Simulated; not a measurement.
**SrFeO3 (Pm-3m): seeking the equilibrium cell**

Aim: the volume at which the pressure of SrFeO3 (Pm-3m) vanishes.

Method: DFT PBE, scalar-relativistic, plane waves, PAW.

**1. Starting point**

Symmetry: Pm-3m, No. 221, cubic system. The conventional cell has a = 3.829 Å, b = 3.829 Å, c = 3.829 Å, α = 90.00°, β = 90.00°, γ = 90.00°. Around Sr (site symmetry m-3m) lie 12 O at 2.71 Å. Fe (site symmetry m-3m) has 6 O at 1.91 Å as nearest neighbours. Around O (site symmetry 4/mmm) lie 2 Fe at 1.91 Å and 4 Sr at 2.71 Å.

Structure file:

```
CELL_PARAMETERS angstrom
3.82881 0.00000 0.00000
0.00000 3.82881 0.00000
0.00000 0.00000 3.82881
ATOMIC_POSITIONS crystal
Sr 0.00000 0.00000 0.00000
Fe 0.50000 0.50000 0.50000
O 0.00000 0.50000 0.50000
O 0.50000 0.00000 0.50000
O 0.50000 0.50000 0.00000
```

Starting moments: Fe 4.00 μB.

**2. First run, at the start cell**

Contents of input.yaml:

```yaml
crystal:
  lattice:
    - [3.8288137933, 0.0, 0.0]
    - [0.0, 3.8288137933, 0.0]
    - [0.0, 0.0, 3.8288137933]
  atoms:
    - { symbol: Sr, position: [0.0, 0.0, 0.0] }
    - { symbol: Fe, position: [0.5, 0.5, 0.5], spin: 4.0 }
    - { symbol: O, position: [0.0, 0.5, 0.5] }
    - { symbol: O, position: [0.5, 0.0, 0.5] }
    - { symbol: O, position: [0.5, 0.5, 0.0] }
basis:
  ecutwfc: 420
  ecutrho_ratio: 4
kpoints:
  mp_grid: { grid: [8, 8, 8] }
hamiltonian:
  xc: pbe
scf:
  occupations: { method: gaussian, width: 0.05 }
output:
  forces: true
  stress: true
  eigenvalues: true
  populations: true
magnetization:
  spin_polarized: true
```

Command:

```
$ dft run input.yaml --threads 2 --pin off --max-ram 5120MiB --backend cpu --events-out ev --progress --plain --runs-dir out
```

Standard output (excerpt; [...] marks lines left out):

```text
Warning: RAYON_NUM_THREADS=2 ignored (pool sized by the plan → 2); use --threads N
[...]
Pseudopotentials: kind: paw
Pseudopotential: Sr, paw, valence charge 10, recommended cutoff 420 eV (normal), Sr.paw
Pseudopotential: Fe, paw, valence charge 16, recommended cutoff 420 eV (normal), Fe.paw
Pseudopotential: O, paw, valence charge 6, recommended cutoff 420 eV (normal), O.paw
Functional definition: PBE
[...]
Crystal: 5 atoms, lattice volume = 56.130 Å³
Basis set: ecut = 420 eV, 1045 PW (Γ), exchange–correlation on 54×54×54 points (8 copies of the dense FFT grid, shifted against one another)
Bands: 29, of which v1, the nominal top of the filled ones, is band 22 counted from 1 (21 counted from 0)
Symmetry: 48 space group operations
Space group: Pm-3m (ITA 221), of the structure as read, at distance tolerance 3.8e-5 Å
Magnetic group: BNS 221.92 (UNI 1594), of the structure as read, at distance tolerance 3.8e-5 Å
k-points: 35 of 512
[...]
Starting moments: Σ|m| = 4 μB on 1 of 5 sites
[...]
SCF iter   1: F=—  HF=-9730.096712 eV  |F-HF|=—  |Δ(HF+E_count)|=         —  Δρ=4.00e-2 (↑4.00e-2 ↓3.24e-2)  dr2=1.78e0  dr2_m=2.45e-1  M=3.641 μB ∫|m|=3.710 μB  β_m=0.30  ethr=3.10e-3  ⟨swp⟩=7.5  Hψ=9972  notcnv=0
[...]
spin=Collinear: Kerker preconditioning applied to the charge; magnetization (m = ρ↑ − ρ↓) channel mixes plain (no charge-response kernel on spin).
[...]
SCF converged after 12 iterations
Magnetization: 3.6312 μB (23.8156 up, 20.1844 down)
Absolute magnetization: 3.6858 μB (∫|ρ↑−ρ↓|, with the PAW one-centre terms)
Spin contamination: 0.0489 ħ² per cell (⟨S²⟩ above its minimum at these occupations)
Per-site moments (μB) at R_I (Å): [(0.009468255917813372, 1.116794331321495), (2.7804612977974337, 0.789692844868125), (0.16739828230647896, 0.789692844868125), (0.1673982823064788, 0.789692844868125), (0.1673982823064789, 0.789692844868125)]
Free energy (F): -9729.549692 eV
[...]
E sigma→0 (E₀):  -9729.548466 eV
Entropy (-TS):   -0.002451 eV (-0.490 meV/atom)
Fermi energy:    10.959374 eV
[...]
--- Forces (eV/Å), atoms counted from 1 ---
  atom   1  Sr    -0.00000000    -0.00000000    -0.00000000
  atom   2  Fe     0.00000000     0.00000000     0.00000000
  atom   3  O      0.00000000     0.00000000    -0.00000000
  atom   4  O      0.00000000    -0.00000000     0.00000000
  atom   5  O      0.00000000     0.00000000     0.00000000
[...]
--- Stress (GPa, compression-positive) ---
        2.656999      -0.000000       0.000000
       -0.000000       2.656999       0.000000
        0.000000       0.000000       2.656999
  P = ⅓ Tr σ = 2.6570 GPa (26.570 kbar)
--- Band table (eV; the first three rows and the last of 70) ---
[...]
--- Löwdin populations: 5 sites ---
  site symbol       q [e]    m [muB]
     0     Sr      8.2875     0.0125
     1     Fe     14.7053     2.8430
     2      O      6.8854     0.2505
     3      O      6.8854     0.2505
     4      O      6.8854     0.2505
  spilling = 0.007977 (of n_electrons = 44.000000)
```

Run time: 5.9 s. Hardware: 2 threads of Intel Xeon Platinum 8259CL at 2.50GHz (Skylake/Cascade Lake), shared host; peak memory 0.46 GiB.

Result: volume 11.226 Å³/atom, pressure 2.66 GPa, metallic, moments in the atoms' spheres Fe 2.78; O 0.17 μB.

**3. Volume adjusted, run 2**

input.yaml: that of step 2 with these lines changed.

```diff
@@ -2,8 +2,8 @@
   lattice:
-    - [3.8288137933, 0.0, 0.0]
-    - [0.0, 3.8288137933, 0.0]
-    - [0.0, 0.0, 3.8288137933]
+    - [3.8512886202, 0.0, 0.0]
+    - [0.0, 3.8512886202, 0.0]
+    - [0.0, 0.0, 3.8512886202]
   atoms:
     - { symbol: Sr, position: [0.0, 0.0, 0.0] }
-    - { symbol: Fe, position: [0.5, 0.5, 0.5], spin: 4.0 }
+    - { symbol: Fe, position: [0.5, 0.5, 0.5], spin: 3.06 }
     - { symbol: O, position: [0.0, 0.5, 0.5] }
```

Command:

```
$ dft run input.yaml --threads 2 --pin off --max-ram 5120MiB --backend cpu --events-out ev --progress --plain --runs-dir out
```

Standard output:

```text
Warning: RAYON_NUM_THREADS=2 ignored (pool sized by the plan → 2); use --threads N
Engine: dft, x86_64-unknown-linux-gnu
[... 5 set-up lines as earlier in the session ...]
  parameter kappa = 0.804
  parameter beta = 0.06672455060314922
  exchange = pbe_x(kappa = kappa, mu = beta*pi^2/3)
  correlation = pbe_c(beta = beta)
Crystal: 5 atoms, lattice volume = 57.124 Å³
Basis set: ecut = 420 eV, 1141 PW (Γ), exchange–correlation on 54×54×54 points (8 copies of the dense FFT grid, shifted against one another)
Bands: 29, of which v1, the nominal top of the filled ones, is band 22 counted from 1 (21 counted from 0)
[... 1 set-up line as earlier in the session ...]
Space group: Pm-3m (ITA 221), of the structure as read, at distance tolerance 3.9e-5 Å
Magnetic group: BNS 221.92 (UNI 1594), of the structure as read, at distance tolerance 3.9e-5 Å
k-points: 35 of 512
Non-local potential: Sr, projectors of the file, l = 0: 3, l = 1: 2, l = 2: 2
Non-local potential: Fe, projectors of the file, l = 0: 3, l = 1: 2, l = 2: 3, l = 3: 1
Non-local potential: O, projectors of the file, l = 0: 2, l = 1: 2, l = 2: 1
PAW form: soft (Blöchl's): semilocal exchange-correlation on the pseudo side does not see the compensation charge
PAW one-centre angular grid: Sr, 110 points (default); XC on 64 Gauss nodes
PAW one-centre angular grid: Fe, 590 points (default); XC on 64 Gauss nodes
PAW one-centre angular grid: O, 110 points (default); XC on 64 Gauss nodes
Initial density: superposition of atomic densities (chi_scale 0.1, normalization cell, long waves kept (reshape's long-wave potential 0.00 eV rms))
Starting moments: Σ|m| = 3.06 μB on 1 of 5 sites
Initial wavefunctions: pseudopotential atomic-orbital guess
Functional: x = pbe(κ = 0.804, μ = 0.2195149727645171), c = pbe(β = 0.06672455060314922)
SCF iter   1: F=—  HF=-9730.047632 eV  |F-HF|=—  |Δ(HF+E_count)|=         —  Δρ=4.78e-2 (↑4.45e-2 ↓4.78e-2)  dr2=1.80e0  dr2_m=6.62e-1  M=3.640 μB ∫|m|=3.696 μB  β_m=0.30  ethr=3.10e-3  ⟨swp⟩=7.5  Hψ=10001  notcnv=0
Mixer restart at iter 1: flushing history
preconditioner: auto → Kerker (q_TF=auto, 2.612 Å⁻¹)  [metal: Δε(μ)=0.015 eV  Ē_g=12.608 eV  σ=0.050 eV  W_gap=0.17  n_scr=18 (ndim 8)  ℏωp=28.6 eV  f_vac=0.000  D(μ)=1.80/eV (n_scr^D=18)]
spin=Collinear: Kerker preconditioning applied to the charge; magnetization (m = ρ↑ − ρ↓) channel mixes plain (no charge-response kernel on spin).
SCF iter   2: F=—  HF=-9729.797573 eV  |F-HF|=—  |Δ(HF+E_count)|=   2.50e-1  Δρ=3.38e-2 (↑3.21e-2 ↓3.38e-2)  dr2=1.10e0  dr2_m=3.34e-1  M=3.641 μB ∫|m|=3.700 μB  β_m=0.65  ethr=3.10e-3  ⟨swp⟩=2.1  Hψ=2913  notcnv=0  defer=151
SCF iter   3: F=—  HF=-9729.539029 eV  |F-HF|=—  |Δ(HF+E_count)|=   2.59e-1  Δρ=9.18e-3 (↑4.92e-3 ↓9.18e-3)  dr2=8.80e-2  dr2_m=1.15e-2  M=3.641 μB ∫|m|=3.705 μB  β_m=0.74  ethr=2.49e-3  ⟨swp⟩=2.7  Hψ=3735  notcnv=0  defer=158
SCF iter   4: F=—  HF=-9729.557901 eV  |F-HF|=—  |Δ(HF+E_count)|=         —  Δρ=5.28e-3 (↑5.28e-3 ↓3.74e-3)  dr2=2.18e-2  dr2_m=6.33e-3  M=3.641 μB ∫|m|=3.700 μB  β_m=0.74  ethr=2.00e-4  ⟨swp⟩=3.5  Hψ=4085  notcnv=0  defer=155
Mixer restart at iter 4: flushing history
SCF iter   5: F=—  HF=-9729.556471 eV  |F-HF|=—  |Δ(HF+E_count)|=   1.43e-3  Δρ=3.99e-3 (↑1.79e-3 ↓3.99e-3)  dr2=1.42e-2  dr2_m=1.71e-3  M=3.641 μB ∫|m|=3.698 μB  β_m=0.87  ethr=4.95e-5  ⟨swp⟩=2.5  Hψ=3629  notcnv=0  defer=155
SCF iter   6: F=—  HF=-9729.557367 eV  |F-HF|=—  |Δ(HF+E_count)|=   8.96e-4  Δρ=2.55e-3 (↑2.55e-3 ↓1.22e-3)  dr2=5.01e-3  dr2_m=3.26e-4  M=3.641 μB ∫|m|=3.697 μB  β_m=0.84  ethr=3.22e-5  ⟨swp⟩=2.0  Hψ=3883  notcnv=0  defer=155
SCF iter   7: F=—  HF=-9729.556509 eV  |F-HF|=—  |Δ(HF+E_count)|=   8.58e-4  Δρ=5.91e-4 (↑2.64e-4 ↓5.91e-4)  dr2=2.62e-4  dr2_m=2.32e-5  M=3.641 μB ∫|m|=3.696 μB  β_m=0.92  ethr=1.14e-5  ⟨swp⟩=2.1  Hψ=3573  notcnv=0  defer=155
SCF iter   8: F=—  HF=-9729.556723 eV  |F-HF|=—  |Δ(HF+E_count)|=   2.15e-4  Δρ=3.22e-4 (↑1.66e-4 ↓3.22e-4)  dr2=1.27e-4  dr2_m=5.16e-6  M=3.641 μB ∫|m|=3.697 μB  β_m=0.96  ethr=5.94e-7  ⟨swp⟩=2.3  Hψ=3208  notcnv=0  defer=155
SCF iter   9: F=—  HF=-9729.556707 eV  |F-HF|=—  |Δ(HF+E_count)|=   1.58e-5  Δρ=1.00e-4 (↑7.72e-5 ↓1.00e-4)  dr2=1.01e-5  dr2_m=4.30e-7  M=3.641 μB ∫|m|=3.697 μB  β_m=0.94  ethr=2.88e-7  ⟨swp⟩=2.1  Hψ=3461  notcnv=0  defer=155
SCF iter  10: F=—  HF=-9729.557195 eV  |F-HF|=—  |Δ(HF+E_count)|=   4.88e-4  Δρ=2.91e-5 (↑1.66e-5 ↓2.91e-5)  dr2=5.75e-7  dr2_m=7.20e-8  M=3.641 μB ∫|m|=3.697 μB  β_m=0.92  ethr=2.30e-8  ⟨swp⟩=2.1  Hψ=3536  notcnv=0  defer=155
SCF iter  11: F=—  HF=-9729.557195 eV  |F-HF|=—  |Δ(HF+E_count)|=   2.25e-7  Δρ=5.30e-6 (↑3.92e-6 ↓5.30e-6)  dr2=1.57e-8  dr2_m=2.36e-9  M=3.641 μB ∫|m|=3.696 μB  β_m=0.96  ethr=1.31e-9  ⟨swp⟩=2.1  Hψ=3073  notcnv=0  defer=155
SCF iter  12: F=-9729.557195 eV  HF=-9729.557195 eV  |F-HF|=2.05e-9  |Δ(HF+E_count)|=   2.34e-8  Δρ=1.51e-6 (↑7.51e-7 ↓1.51e-6)  dr2=3.01e-9  dr2_m=9.72e-11  M=3.641 μB ∫|m|=3.696 μB  ethr=3.57e-11  ⟨swp⟩=8.7  Hψ=8799  notcnv=0
SCF 1 converged in 12 iterations: F = -9729.557195 eV  dr2 = 3.01e-9
the search or the solves at the SCF's close seem to have found levels that the self-consistency loop had missed (the run counts 1). By its estimate they hold under 1e-12 electrons; where the run keeps them, the occupations were computed again with them
SCF converged after 12 iterations
Magnetization: 3.6406 μB (23.8203 up, 20.1797 down)
Absolute magnetization: 3.7008 μB (∫|ρ↑−ρ↓|, with the PAW one-centre terms)
Spin contamination: 0.0520 ħ² per cell (⟨S²⟩ above its minimum at these occupations)
Per-site moments (μB) at R_I (Å): [(0.009028371972295675, 1.1233498236056259), (2.801279037049965, 0.79432827791625), (0.1653876096518643, 0.79432827791625), (0.1653876096518636, 0.79432827791625), (0.1653876096518637, 0.79432827791625)]
Free energy (F): -9729.557195 eV
Harris-Foulkes:  -9729.557195 eV  (|F-HF|=2.05e-9)
Internal energy: -9729.555000 eV  (E = F + TS)
E sigma→0 (E₀):  -9729.556098 eV
Entropy (-TS):   -0.002195 eV (-0.439 meV/atom)
Fermi energy:    10.688448 eV
--- Per-component energies (eV) ---
  E_band       = -362.796434
  E_kinetic    = 1113.002359
  E_local      = -4377.871515  (includes V_loc(G=0)·N_el)
  E_nonlocal   = 563.454950
  E_hartree    = 1686.246469
  E_xc         = -512.724149
  E_vxc        = -596.583048  (∫ρ·V_xc dr)
  E_paw        = -4530.215223  (= ΣΔE_a)
  E_vpaw       = -437.298324  (= ΣTr[D̂ρ^β])
  E_aug_tail   = 0.008839  (compensation charges beyond the density's cutoff)
  E_ewald      = -3671.456729
  E_smearing   = -0.002195  (= −TS)
  E_closure    = -0.000000  (closes the sum)
  Σ components = -9729.557195   (vs F -9729.557195, Δ=0.00e0)
--- Forces (eV/Å), atoms counted from 1 ---
  atom   1  Sr     0.00000000     0.00000000     0.00000000
  atom   2  Fe     0.00000000    -0.00000000     0.00000000
  atom   3  O      0.00000000    -0.00000000     0.00000000
  atom   4  O      0.00000000    -0.00000000     0.00000000
  atom   5  O      0.00000000    -0.00000000    -0.00000000
  max |Σ_I F_I| component: 1.77e-28 eV/Å
--- Stress (GPa, compression-positive) ---
       -0.203693      -0.000000       0.000000
       -0.000000      -0.203693       0.000000
        0.000000       0.000000      -0.203693
  P = ⅓ Tr σ = -0.2037 GPa (-2.037 kbar)
--- Band table (eV; the first three rows and the last of 70) ---
  k-point 0 ↑: bands = ["-79.5250", "-45.5025", "-45.5025", "-45.5025", "-22.2288", "-7.9722", "-6.5022", "-6.5022", "-4.2383", "-4.2383", "-4.2383", "6.2157", "6.2157", "6.2157", "7.0284", "7.0284", "7.0284", "8.4880", "8.4880", "8.7890", "8.7890", "8.7890", "9.5313", "9.5313", "9.5313", "15.8525", "15.8525", "16.7306", "18.4988"]
  k-point 1 ↑: bands = ["-79.5250", "-45.5028", "-45.5025", "-45.5025", "-22.2244", "-7.9630", "-6.5606", "-6.4962", "-4.2284", "-4.2284", "-4.1434", "5.8065", "6.1896", "6.1896", "6.9106", "6.9106", "7.0318", "8.3325", "8.4860", "8.6608", "8.8718", "8.8718", "9.5372", "9.5372", "9.8810", "16.1155", "16.1257", "17.0990", "18.5222"]
  k-point 2 ↑: bands = ["-79.5250", "-45.5033", "-45.5024", "-45.5024", "-22.2140", "-7.9585", "-6.6547", "-6.4815", "-4.2042", "-4.2042", "-3.9422", "5.0467", "6.1361", "6.1361", "6.6528", "6.6528", "7.0402", "7.9529", "8.3589", "8.4985", "8.9925", "8.9925", "9.6005", "9.6005", "10.5248", "16.7834", "16.8091", "18.0843", "18.5806"]
  k-point 34 ↓: bands = ["-75.9284", "-42.0018", "-42.0018", "-42.0018", "-22.1441", "-6.3510", "-6.3510", "-6.3510", "-4.5182", "-4.5182", "-4.5182", "4.0024", "5.6027", "5.6027", "6.5103", "6.5103", "6.5103", "10.3786", "10.3786", "10.3786", "12.1703", "12.1703", "12.1703", "15.1545", "15.1545", "17.4893", "17.4893", "17.4893", "20.3689"]
--- Löwdin populations: 5 sites ---
  site symbol       q [e]    m [muB]
     0     Sr      8.2896     0.0121
     1     Fe     14.6997     2.8647
     2      O      6.8869     0.2466
     3      O      6.8869     0.2466
     4      O      6.8869     0.2466
  spilling = 0.007957 (of n_electrons = 44.000000)
```

It took 6 s on 2 threads of Intel Xeon Platinum 8259CL at 2.50GHz (Skylake/Cascade Lake), shared host; peak memory 0.47 GiB.

This gives: volume 11.425 Å³/atom, pressure -0.20 GPa, metallic, moments in the atoms' spheres Fe 2.80; O 0.17 μB.

[end of part 1 of 2]
